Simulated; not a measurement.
# ZnCd2Te3: a closer look at a trial structure, part 2 of 4

The task, for ZnCd2Te3: compute bands, density of states and charges, get the carriers' masses and measure the bulk modulus from energies at several volumes.

DFT PBE, scalar-relativistic, plane waves, PAW. Earlier steps stand in the parts before.

## Step 4: Levels beside the edges

input.yaml reads:

```yaml
crystal:
  lattice:
    - [-2.2823936227, 2.2823936227, 9.7670277193]
    - [2.2823936227, -2.2823936227, 9.7670277193]
    - [2.2823936227, 2.2823936227, -9.7670277193]
  atoms:
    - { symbol: Zn, position: [0.5, 0.5, 0.0] }
    - { symbol: Cd, position: [0.8373437951, 0.8373437951, 0.0] }
    - { symbol: Cd, position: [0.1626562049, 0.1626562049, 0.0] }
    - { symbol: Te, position: [0.5748615346, 0.0748615346, 0.5] }
    - { symbol: Te, position: [0.25, 0.75, 0.5] }
    - { symbol: Te, position: [0.9251384654, 0.4251384654, 0.5] }
basis:
  ecutwfc: 420
kpoints:
  mp_grid: { grid: [8, 8, 8] }
hamiltonian:
  xc: pbe
scf:
  occupations: { method: gaussian, width: 0.02 }
output:
  forces: false
  stress: false
  eigenvalues: true
  eigenstates:
    kpoints:
      - [0.0, 0.0, 0.0]
      - [-0.007265085, 0.007265085, 0.007265085]
      - [0.007265085, -0.007265085, -0.007265085]
      - [0.007265085, -0.007265085, 0.007265085]
      - [-0.007265085, 0.007265085, -0.007265085]
      - [0.031089415, 0.031089415, -0.031089415]
      - [-0.031089415, -0.031089415, 0.031089415]
      - [0.0, 0.0, 0.010274381]
      - [0.0, 0.0, -0.010274381]
      - [0.016846345, 0.027120727, -0.016846345]
      - [-0.016846345, -0.027120727, 0.016846345]
      - [0.027120727, 0.016846345, -0.016846345]
      - [-0.027120727, -0.016846345, 0.016846345]
      - [0.017949482, 0.017949482, -0.009560485]
      - [-0.017949482, -0.017949482, 0.009560485]
      - [0.0, 0.0, 0.0]
      - [-0.007265085, 0.007265085, 0.007265085]
      - [0.007265085, -0.007265085, -0.007265085]
      - [0.007265085, -0.007265085, 0.007265085]
      - [-0.007265085, 0.007265085, -0.007265085]
      - [0.031089415, 0.031089415, -0.031089415]
      - [-0.031089415, -0.031089415, 0.031089415]
      - [0.0, 0.0, 0.010274381]
      - [0.0, 0.0, -0.010274381]
      - [0.016846345, 0.027120727, -0.016846345]
      - [-0.016846345, -0.027120727, 0.016846345]
      - [0.027120727, 0.016846345, -0.016846345]
      - [-0.027120727, -0.016846345, 0.016846345]
      - [0.017949482, 0.017949482, -0.009560485]
      - [-0.017949482, -0.017949482, 0.009560485]
    e_range: [-2.160043, 2.160043]
checkpoint:
  read: start.run
  write: ck
  compress: false
  write_wavefunctions: false
  write_every: 100000
```

The run is started by

```console
$ dft run input.yaml --threads 1 --pin off --max-ram 2560MiB --backend cpu --events-out ev --progress --plain --runs-dir out
```

What it wrote, cut to the lines that bear on the results:

```text
Warning: checkpoint.read: basis.xc_grid differs: saved 2, current 1 (points along each axis for each point of the dense box; where the key is left out runs that use forces, runs that use the stress, dielectric runs by a finite field, finite-displacement phonons, runs of [...]
Warning: checkpoint.read: basis.fft_grid_basis: the saved state records [[1, -1, 0], [0, 1, 0], [1, 0, 1]]; without it this run's FFT boxes would lie on [[1, 0, 1], [0, 1, 1], [0, 0, 1]]; this run lays them on the saved basis, on which the saved density and orbitals are stored
Warning: RAYON_NUM_THREADS=1 ignored (pool sized by the plan → 1); use --threads N
[...]
Pseudopotentials: kind: paw
[...]
Bands: 60, of which v1, the nominal top of the filled ones, is band 50 counted from 1 (49 counted from 0)
Symmetry: 8 space group operations
Space group: I-4m2 (ITA 119), of the structure as read, at distance tolerance 5.9e-5 Å
k-points: 59 of 512 (time reversal used)
[...]
SCF iter   1: F=—  HF=-40770.542804 eV  |F-HF|=—  |Δ(HF+E_count)|=         —  Δρ=4.83e-6  dr2=5.73e-8  ethr=2.92e-7  ⟨swp⟩=3.7  Hψ=23100  notcnv=0
[...]
SCF iter   3: F=-40770.542806 eV  HF=-40770.542806 eV  |F-HF|=4.87e-10  |Δ(HF+E_count)|=   1.81e-8  Δρ=1.19e-6  dr2=2.49e-9  ethr=1.75e-11  ⟨swp⟩=1.0  Hψ=8904  notcnv=0
[...]
NSCF: frozen V_eff on 30 k-points
SCF converged after 3 iterations
Free energy (F): -40770.542806 eV
[...]
E sigma→0 (E₀):  -40770.542806 eV
Fermi energy:    6.952901 eV
[...]
--- Band table (eV; the first three rows and the last of 59) ---
[...]
```

Run time: 2.5 min. Hardware: 1 thread of Intel Xeon at 2.50GHz (Skylake/Cascade Lake), shared host; peak memory 0.76 GiB.

The search puts the valence top at k = (0.000, 0.000, 0.000) and the conduction bottom at (0.000, 0.000, 0.000), 0.66 eV apart.

Curvature masses (electron masses; step 0.02 1/Å; n/a where the band is flat or the point is no extremum):

```csv
carrier,band,x,y,z,[110],[101],[011],[111]
hole,50,2.89,2.89,0.56,0.56,0.93,0.93,0.56
hole,49,0.06,0.06,0.56,0.06,0.12,0.12,0.10
electron,51,0.06,0.06,0.07,0.06,0.06,0.06,0.06
```

Spin-orbit coupling is left out. With atoms this heavy it splits and remixes the bands at the edges, so these masses, of holes above all, would change.

## Step 5: Point at V/V0 = 0.97

input.yaml reads:

```yaml
crystal:
  lattice:
    - [-2.2593375653, 2.2593375653, 9.6683641281]
    - [2.2593375653, -2.2593375653, 9.6683641281]
    - [2.2593375653, 2.2593375653, -9.6683641281]
  atoms:
    - { symbol: Zn, position: [0.5, 0.5, 0.0] }
    - { symbol: Cd, position: [0.8373437951, 0.8373437951, 0.0] }
    - { symbol: Cd, position: [0.1626562049, 0.1626562049, 0.0] }
    - { symbol: Te, position: [0.5748615346, 0.0748615346, 0.5] }
    - { symbol: Te, position: [0.25, 0.75, 0.5] }
    - { symbol: Te, position: [0.9251384654, 0.4251384654, 0.5] }
basis:
  ecutwfc: 420
kpoints:
  mp_grid: { grid: [8, 8, 8] }
hamiltonian:
  xc: pbe
scf:
  occupations: { method: gaussian, width: 0.02 }
output:
  forces: true
  stress: true
  eigenvalues: true
relax:
  adjacent_minimum: "off"
  f_tol: 0.01
  max_steps: 30
  cell: { stress_tol: 0.1, fix: [volume] }
```

The run is started by

```console
$ dft run input.yaml --threads 1 --pin off --max-ram 2560MiB --backend cpu --events-out ev --progress --plain --runs-dir out
```

What it wrote:

```text
Warning: RAYON_NUM_THREADS=1 ignored (pool sized by the plan → 1); use --threads N
basis.fft_grid_basis auto: the FFT boxes are laid along the combinations [[1, 0, 1], [0, 1, 1], [0, 0, 1]] of the cell's own vectors, 4.519, 4.519 and 10.183 Å long. The dense box has 32×32×72 points. Along the cell's own vectors, as sized, it would have 72×72×72, 5.06 times as many. Of the 8 symmetry operations that the crystal satisfies within crystal.symmetry.tolerance (time reversal apart; of a slab, those that keep its plane) the dense box along the cell's own vectors carries 8, and the one as laid loses 6 of those. basis.fft_grid_basis: typed keeps the cell's own vectors: state it where this run's energies or levels are differenced outside the engine with another run's, or held beside a run that keeps those vectors.
[... 10 set-up lines as earlier in the session ...]
Crystal: 6 atoms, lattice volume = 197.413 Å³
Basis set: ecut = 420 eV, 3841 PW (Γ), FFT grids on a1+a3, a2+a3, a3, exchange–correlation on 64×64×144 points (8 copies of the dense FFT grid, shifted against one another)
Bands: 60, of which v1, the nominal top of the filled ones, is band 50 counted from 1 (49 counted from 0)
[... 1 set-up line as earlier in the session ...]
Space group: I-4m2 (ITA 119), of the structure as read, at distance tolerance 5.8e-5 Å
k-points: 59 of 512 (time reversal used)
[... 10 set-up lines as earlier in the session ...]
SCF iter   1: F=—  HF=-40770.521690 eV  |F-HF|=—  |Δ(HF+E_count)|=         —  Δρ=1.28e-3  dr2=7.11e-3  ethr=1.77e-3  ⟨swp⟩=7.2  Hψ=13564  notcnv=0  defer=5
preconditioner: auto → Resta (q_TF=auto, 2.436 Å⁻¹)  ε∞=4.3  [insulator: Δε(μ)=0.744 eV  Ē_g=10.692 eV  σ=0.020 eV  W_gap=1.00  n_scr=50 (ndim 8)  ℏωp=19.4 eV  f_vac=0.171  D(μ)=0.00/eV (n_scr^D=0)  ε∞_Penn≈4.3]
SCF iter   2: F=—  HF=-40770.521396 eV  |F-HF|=—  |Δ(HF+E_count)|=   2.94e-4  Δρ=8.08e-4  dr2=2.67e-3  ethr=7.11e-6  ⟨swp⟩=2.2  Hψ=6063  notcnv=0  defer=200
SCF iter   3: F=—  HF=-40770.521390 eV  |F-HF|=—  |Δ(HF+E_count)|=   5.96e-6  Δρ=6.44e-4  dr2=4.57e-4  ethr=2.67e-6  ⟨swp⟩=2.0  Hψ=5323  notcnv=0  defer=200
SCF iter   4: F=—  HF=-40770.521199 eV  |F-HF|=—  |Δ(HF+E_count)|=   1.91e-4  Δρ=1.86e-4  dr2=9.64e-5  ethr=4.57e-7  ⟨swp⟩=2.0  Hψ=4303  notcnv=0  defer=200
SCF iter   5: F=—  HF=-40770.521314 eV  |F-HF|=—  |Δ(HF+E_count)|=   1.15e-4  Δρ=1.02e-4  dr2=3.27e-5  ethr=9.64e-8  ⟨swp⟩=2.0  Hψ=4242  notcnv=0  defer=200
SCF iter   6: F=—  HF=-40770.521351 eV  |F-HF|=—  |Δ(HF+E_count)|=   3.73e-5  Δρ=3.93e-5  dr2=3.66e-6  ethr=3.27e-8  ⟨swp⟩=2.0  Hψ=4933  notcnv=0  defer=200
SCF iter   7: F=—  HF=-40770.521356 eV  |F-HF|=—  |Δ(HF+E_count)|=   5.11e-6  Δρ=1.15e-5  dr2=2.70e-7  ethr=3.66e-9  ⟨swp⟩=2.0  Hψ=6172  notcnv=0  defer=200
SCF iter   8: F=-40770.521357 eV  HF=-40770.521357 eV  |F-HF|=6.34e-9  |Δ(HF+E_count)|=   7.27e-7  Δρ=4.80e-6  dr2=5.69e-8  ethr=1.00e-10  ⟨swp⟩=11.1  Hψ=15966  notcnv=0
SCF 1 converged in 8 iterations: F = -40770.521357 eV  dr2 = 5.69e-8
relax step   1: F+E_penalty+E_count = -40770.52135705 eV  Δ(F+E_penalty+E_count) = +0.000e0 eV  max|allowed force component| = 1.316e-2 eV/Å  Δτ_max = 0.0000 Å  P = +1.189 GPa  Ω = 197.413 Å³  fix = [volume]  reactions: volume +1.189 GPa  (8 SCF iters, dr2 threshold 1.00e-7 eV, accepted)
Initial density: handed on by an earlier stage of this run
Initial wavefunctions: those handed on with the density
iter 1 solved again at ethr=4.53e-8 eV; its pass at ethr=3.10e-3 eV (dr2=4.53e-5 eV) is discarded
SCF iter   1: F=—  HF=-40770.521249 eV  |F-HF|=—  |Δ(HF+E_count)|=         —  Δρ=1.76e-4  dr2=4.63e-5  ethr=4.53e-8  ⟨swp⟩=3.0  Hψ=15260  notcnv=0
preconditioner: auto → Resta (q_TF=auto, 2.436 Å⁻¹)  ε∞=4.3  [insulator: Δε(μ)=0.760 eV  Ē_g=10.681 eV  σ=0.020 eV  W_gap=1.00  n_scr=50 (ndim 8)  ℏωp=19.4 eV  f_vac=0.167  D(μ)=0.00/eV (n_scr^D=0)  ε∞_Penn≈4.3]
SCF iter   2: F=—  HF=-40770.521261 eV  |F-HF|=—  |Δ(HF+E_count)|=   1.20e-5  Δρ=8.63e-5  dr2=9.77e-6  ethr=4.53e-8  ⟨swp⟩=2.0  Hψ=5904  notcnv=0
SCF iter   3: F=—  HF=-40770.521355 eV  |F-HF|=—  |Δ(HF+E_count)|=   9.38e-5  Δρ=4.08e-5  dr2=2.20e-6  ethr=9.77e-9  ⟨swp⟩=2.8  Hψ=6186  notcnv=0
SCF iter   4: F=—  HF=-40770.521354 eV  |F-HF|=—  |Δ(HF+E_count)|=   4.29e-7  Δρ=1.47e-5  dr2=4.38e-7  ethr=2.20e-9  ⟨swp⟩=2.0  Hψ=4343  notcnv=0
SCF iter   5: F=—  HF=-40770.521354 eV  |F-HF|=—  |Δ(HF+E_count)|=   1.05e-8  Δρ=4.30e-6  dr2=5.85e-8  ethr=4.38e-10  ⟨swp⟩=2.0  Hψ=4300  notcnv=0
SCF iter   6: F=-40770.521354 eV  HF=-40770.521354 eV  |F-HF|=5.65e-9  |Δ(HF+E_count)|=   3.51e-8  Δρ=1.59e-6  dr2=6.96e-9  ethr=1.08e-11  ⟨swp⟩=3.0  Hψ=13345  notcnv=0
SCF 2 converged in 6 iterations: F = -40770.521354 eV  dr2 = 6.96e-9
relax step   2: F+E_penalty+E_count = -40770.52135449 eV  Δ(F+E_penalty+E_count) = +2.560e-6 eV  max|allowed force component| = 1.610e-2 eV/Å  Δτ_max = 0.0050 Å  P = +1.185 GPa  Ω = 197.413 Å³  energy of the carried Pulay correction = +5.468e-16 eV  fix = [volume]  (6 SCF iters, dr2 threshold 1.08e-8 eV, rejected (line search))
iter 1 solved again at ethr=1.38e-8 eV; its pass at ethr=3.10e-3 eV (dr2=1.38e-5 eV) is discarded
SCF iter   1: F=—  HF=-40770.521284 eV  |F-HF|=—  |Δ(HF+E_count)|=         —  Δρ=1.01e-4  dr2=1.50e-5  ethr=1.38e-8  ⟨swp⟩=3.0  Hψ=13737  notcnv=0
preconditioner: auto → Resta (q_TF=auto, 2.436 Å⁻¹)  ε∞=4.3  [insulator: Δε(μ)=0.761 eV  Ē_g=10.681 eV  σ=0.020 eV  W_gap=1.00  n_scr=50 (ndim 8)  ℏωp=19.4 eV  f_vac=0.167  D(μ)=0.00/eV (n_scr^D=0)  ε∞_Penn≈4.3]
SCF iter   2: F=—  HF=-40770.521281 eV  |F-HF|=—  |Δ(HF+E_count)|=   2.31e-6  Δρ=4.99e-5  dr2=3.09e-6  ethr=1.38e-8  ⟨swp⟩=2.1  Hψ=5779  notcnv=0
SCF iter   3: F=—  HF=-40770.521405 eV  |F-HF|=—  |Δ(HF+E_count)|=   1.23e-4  Δρ=2.23e-5  dr2=6.52e-7  ethr=3.09e-9  ⟨swp⟩=2.8  Hψ=6170  notcnv=0
SCF iter   4: F=—  HF=-40770.521405 eV  |F-HF|=—  |Δ(HF+E_count)|=   1.36e-7  Δρ=8.39e-6  dr2=1.37e-7  ethr=6.52e-10  ⟨swp⟩=2.0  Hψ=4340  notcnv=0
SCF iter   5: F=—  HF=-40770.521405 eV  |F-HF|=—  |Δ(HF+E_count)|=   1.35e-8  Δρ=2.36e-6  dr2=1.70e-8  ethr=1.37e-10  ⟨swp⟩=2.0  Hψ=4224  notcnv=0
SCF iter   6: F=—  HF=-40770.521405 eV  |F-HF|=—  |Δ(HF+E_count)|=   7.36e-9  Δρ=8.08e-7  dr2=1.93e-9  ethr=1.70e-11  ⟨swp⟩=2.0  Hψ=5126  notcnv=0
SCF iter   7: F=—  HF=-40770.521405 eV  |F-HF|=—  |Δ(HF+E_count)|=   1.91e-9  Δρ=3.56e-7  dr2=2.98e-10  ethr=1.93e-12  ⟨swp⟩=2.0  Hψ=6252  notcnv=0
SCF iter   8: F=-40770.521405 eV  HF=-40770.521405 eV  |F-HF|=4.37e-11  |Δ(HF+E_count)|=  2.69e-10  Δρ=1.23e-7  dr2=3.58e-11  ethr=1.00e-12  ⟨swp⟩=4.2  Hψ=11278  notcnv=0
SCF 3 converged in 8 iterations: F = -40770.521405 eV  dr2 = 3.58e-11
relax step   3: F+E_penalty+E_count = -40770.52140474 eV  Δ(F+E_penalty+E_count) = -4.768e-5 eV  max|allowed force component| = 4.150e-4 eV/Å  Δτ_max = 0.0021 Å  P = +1.187 GPa  Ω = 197.413 Å³  energy of the carried Pulay correction = +6.272e-16 eV  fix = [volume]  reactions: volume +1.187 GPa  (8 SCF iters, accepted)
Initial wavefunctions: pseudopotential atomic-orbital guess (no wavefunctions were taken with the density)
iter 1 solved again at ethr=3.08e-7 eV; its pass at ethr=3.10e-3 eV (dr2=3.08e-4 eV) is discarded
SCF iter   1: F=—  HF=-40770.520990 eV  |F-HF|=—  |Δ(HF+E_count)|=         —  Δρ=5.67e-5  dr2=1.34e-7  ethr=3.08e-7  ⟨swp⟩=3.6  Hψ=23147  notcnv=0
eigensolver tolerance schedule: the retry pair's looser diagonalisation over-reported the residual by 2298.15 of it (diagonalisation noise at 0.30 of the residual, at the tolerance the schedule requests for it); recorded, not acted on — ethr = c·dr2/N_el stays at c = 1.0e-1
SCF iter   2: F=—  HF=-40770.521332 eV  |F-HF|=—  |Δ(HF+E_count)|=   3.42e-4  Δρ=2.86e-5  dr2=3.36e-8  ethr=1.34e-10  ⟨swp⟩=3.0  Hψ=7875  notcnv=0
SCF iter   3: F=—  HF=-40770.521405 eV  |F-HF|=—  |Δ(HF+E_count)|=   7.32e-5  Δρ=1.30e-6  dr2=1.14e-9  ethr=3.36e-11  ⟨swp⟩=2.0  Hψ=5101  notcnv=0
SCF iter   4: F=-40770.521405 eV  HF=-40770.521405 eV  |F-HF|=2.85e-9  |Δ(HF+E_count)|=   6.58e-8  Δρ=4.19e-7  dr2=1.95e-10  ethr=1.00e-12  ⟨swp⟩=6.0  Hψ=12864  notcnv=0
SCF 4 converged in 4 iterations: F = -40770.521405 eV  dr2 = 1.95e-10
relax step   4: F+E_penalty+E_count = -40770.52140510 eV  Δ(F+E_penalty+E_count) = -3.634e-7 eV  max|allowed force component| = 4.151e-4 eV/Å  Δτ_max = 0.0000 Å  P = +1.187 GPa  Ω = 197.413 Å³  fix = [volume]  reactions: volume +1.187 GPa  stress off target by 9.18e-3 GPa on what of the cell is left free  SCF on the basis re-selected at this cell (its energy is not comparable with the rows above)  (4 SCF iters)
basis re-selected at this cell: Δ(F+E_penalty+E_count) = -3.634e-7 eV, ΔP = -0.000 GPa vs the last step (what re-selecting the basis moved, of the pressure what is left beyond the Pulay correction that the steps carried, after the strain that the cell walked since its last selection, with what the two solves' SCF thresholds leave and, on support functions, any second-order correction that the steps lacked; it is no measure of the basis error at this ecutwfc). This SCF's stress stands 9.18e-3 GPa from its target on what of the cell is left free (relax.cell.stress_tol is 1.00e-1 GPa) and its largest allowed force component is 4.15e-4 eV/Å (relax.f_tol is 1.00e-2 eV/Å): within both
SCF converged after 4 iterations
Free energy (F): -40770.521405 eV
Harris-Foulkes:  -40770.521405 eV  (|F-HF|=2.85e-9)
Internal energy: -40770.521405 eV  (E = F + TS)
E sigma→0 (E₀):  -40770.521405 eV
Fermi energy:    7.413157 eV
--- Per-component energies (eV) ---
  E_band       = -1876.252518
  E_kinetic    = 1681.642235
  E_local      = -14319.725689  (includes V_loc(G=0)·N_el)
  E_nonlocal   = -249.701797
  E_hartree    = 7218.604225
  E_xc         = -862.703714
  E_vxc        = -806.522698  (∫ρ·V_xc dr)
  E_paw        = -23982.608480  (= ΣΔE_a)
  E_vpaw       = -2619.153441  (= ΣTr[D̂ρ^β])
  E_aug_tail   = -0.000878  (compensation charges beyond the density's cutoff)
  E_ewald      = -10256.027307
  E_smearing   = -0.000000  (= −TS)
  E_closure    = -0.000000  (closes the sum)
  Σ components = -40770.521405   (vs F -40770.521405, Δ=0.00e0)
--- Forces (eV/Å), atoms counted from 1 ---
  atom   1  Zn     0.00000000     0.00000000    -0.00000000
  atom   2  Cd     0.00000000     0.00000000     0.00041508
  atom   3  Cd     0.00000000     0.00000000    -0.00041508
  atom   4  Te    -0.00000000     0.00000000     0.00001877
  atom   5  Te    -0.00000000     0.00000000    -0.00000000
  atom   6  Te    -0.00000000     0.00000000    -0.00001877
  max |Σ_I F_I| component: 1.82e-17 eV/Å
--- Stress (GPa, compression-positive) ---
        1.182464       0.000000      -0.000000
        0.000000       1.182464       0.000000
       -0.000000       0.000000       1.196233
  P = ⅓ Tr σ = 1.1871 GPa (11.871 kbar)
--- Band table (eV; the first three rows and the last of 59) ---
  k-point 0: bands = ["-95.0745", "-95.0745", "-56.1419", "-56.1419", "-56.1379", "-56.1379", "-56.1306", "-56.1306", "-29.0490", "-29.0488", "-29.0480", "-29.0480", "-29.0393", "-29.0393", "-29.0381", "-29.0375", "-29.0338", "-29.0336", "-28.9825", "-28.9825", "-28.9788", "-28.9716", "-28.9641", "-4.2450", "-3.7680", "-3.6035", "-1.1791", "-1.1791", "-1.1140", "-1.1043", "-1.1043", "-1.0204", "-1.0024", "-0.9615", "-0.9504", "-0.8594", "0.3195", "0.3195", "0.4161", "0.4179", "0.4776", "3.4151", "3.4444", "5.2933", "5.2933", "5.7031", "5.7031", "6.9371", "7.0326", "7.0326", "7.7933", "9.4274", "9.7409", "10.2332", "10.3789", "11.6035", "11.6035", "11.6065", "14.0977", "14.3651"]
  k-point 1: bands = ["-95.0745", "-95.0745", "-56.1419", "-56.1419", "-56.1379", "-56.1379", "-56.1306", "-56.1306", "-29.0489", "-29.0486", "-29.0482", "-29.0480", "-29.0395", "-29.0393", "-29.0381", "-29.0376", "-29.0337", "-29.0336", "-28.9826", "-28.9826", "-28.9787", "-28.9714", "-28.9641", "-4.1465", "-3.7375", "-3.5882", "-1.1678", "-1.1578", "-1.1428", "-1.1142", "-1.0234", "-1.0099", "-0.9875", "-0.9686", "-0.9603", "-0.7903", "0.3175", "0.3320", "0.4246", "0.4570", "0.4699", "3.2148", "3.2655", "4.9884", "5.1257", "5.6258", "5.6339", "5.7858", "6.6054", "6.6666", "9.0863", "10.0471", "10.4333", "10.6827", "10.9030", "11.0028", "12.1477", "12.2444", "12.7570", "12.8463"]
  k-point 2: bands = ["-95.0745", "-95.0745", "-56.1419", "-56.1419", "-56.1379", "-56.1379", "-56.1306", "-56.1306", "-29.0486", "-29.0484", "-29.0483", "-29.0478", "-29.0398", "-29.0392", "-29.0381", "-29.0378", "-29.0335", "-29.0334", "-28.9827", "-28.9827", "-28.9786", "-28.9711", "-28.9642", "-3.8981", "-3.6647", "-3.5553", "-1.1416", "-1.1275", "-1.1134", "-1.0831", "-0.9988", "-0.9848", "-0.9774", "-0.9529", "-0.9046", "-0.6462", "0.3296", "0.3788", "0.4404", "0.4496", "0.5323", "2.8010", "3.0100", "4.2635", "4.5198", "4.5836", "5.7140", "5.7251", "5.9076", "6.0492", "9.8609", "10.1790", "10.3743", "10.5996", "12.0538", "12.1066", "12.4622", "12.6953", "13.5085", "13.6147"]
  k-point 58: bands = ["-95.0745", "-95.0745", "-56.1419", "-56.1419", "-56.1379", "-56.1379", "-56.1306", "-56.1306", "-29.0491", "-29.0488", "-29.0480", "-29.0480", "-29.0393", "-29.0393", "-29.0381", "-29.0375", "-29.0338", "-29.0336", "-28.9826", "-28.9826", "-28.9788", "-28.9716", "-28.9641", "-4.1742", "-3.9362", "-3.5105", "-1.1803", "-1.1803", "-1.1585", "-1.1031", "-1.1031", "-1.0364", "-0.9929", "-0.9615", "-0.9504", "-0.7758", "0.3199", "0.3199", "0.4087", "0.4691", "0.4776", "2.5855", "5.0931", "5.0931", "5.1806", "5.2023", "6.3268", "6.3268", "6.5276", "6.5276", "9.1903", "9.4005", "9.7688", "9.8674", "10.6955", "10.8241", "12.4845", "12.4845", "12.6811", "12.6811"]
--- Relaxed structure (3 steps of the walk, 2 accepted, 1 SCFs on fresh bases) ---
  F+E_penalty+E_count = -40770.52140510 eV   max|allowed force component| = 4.151e-4 eV/Å   (the final SCF, on the basis selected at the relaxed cell)
  cell:  # Å, volume = 197.4128 Å³
    - [-2.2586496187350225, 2.2586496187350225, 9.67425466621194]
    - [2.2586496187350225, -2.2586496187350225, 9.67425466621194]
    - [2.2586496187350225, 2.2586496187350225, -9.67425466621194]
  atoms:
    - { symbol: Zn, position: [0.49999999999999994, 0.49999999999999994, -4.860700844313304e-35] }
    - { symbol: Cd, position: [0.8373982471184513, 0.8373982471184513, -5.097608708338707e-35] }
    - { symbol: Cd, position: [0.16260175288154854, 0.16260175288154854, -1.1607910281939252e-35] }
    - { symbol: Te, position: [0.5747504782284881, 0.0747504782284882, 0.49999999999999994] }
    - { symbol: Te, position: [0.24999999999999997, 0.7499999999999999, 0.49999999999999994] }
    - { symbol: Te, position: [0.9252495217715117, 0.4252495217715117, 0.49999999999999994] }
```

It took 7 min on 1 thread of Intel Xeon at 2.50GHz (Skylake/Cascade Lake), shared host; peak memory 0.79 GiB.

The steps of the relaxation:

| step | energy from step 1 (eV/cell) | largest force component (eV/Å) | pressure (GPa) | volume (Å³) |
| --- | --- | --- | --- | --- |
| 1 | 0.0000 | 0.0132 | 1.19 | 197.41 |
| 2 | 0.0000 | 0.0161 | 1.18 | 197.41 |
| 3 | 0.0000 | 0.0004 | 1.19 | 197.41 |
| 4 | 0.0000 | 0.0004 | 1.19 | 197.41 |

Step 1 is the start. Step 4 repeats the geometry before it on a plane-wave basis chosen anew for that cell, so its energy need not be comparable with the rows above. Step 2 was tried and not accepted.

Lengths and angles in the start's conventional setting:

|  | before | after | change |
| --- | --- | --- | --- |
| a (Å) | 4.519 | 4.517 | 0.0 % |
| b (Å) | 4.519 | 4.517 | 0.0 % |
| c (Å) | 19.337 | 19.349 | +0.1 % |
| volume (Å³/atom) | 32.90 | 32.90 | 0.0 % |
| shortest distance (Å) | 2.683 | 2.682 | 0.0 % |
| space group (0.01 Å) | I-4m2 | I-4m2 | same |

Forces and stress were held to the start's 8 operations: a distortion of lower symmetry was not tested.

(Part 2 of 4 ends here.)
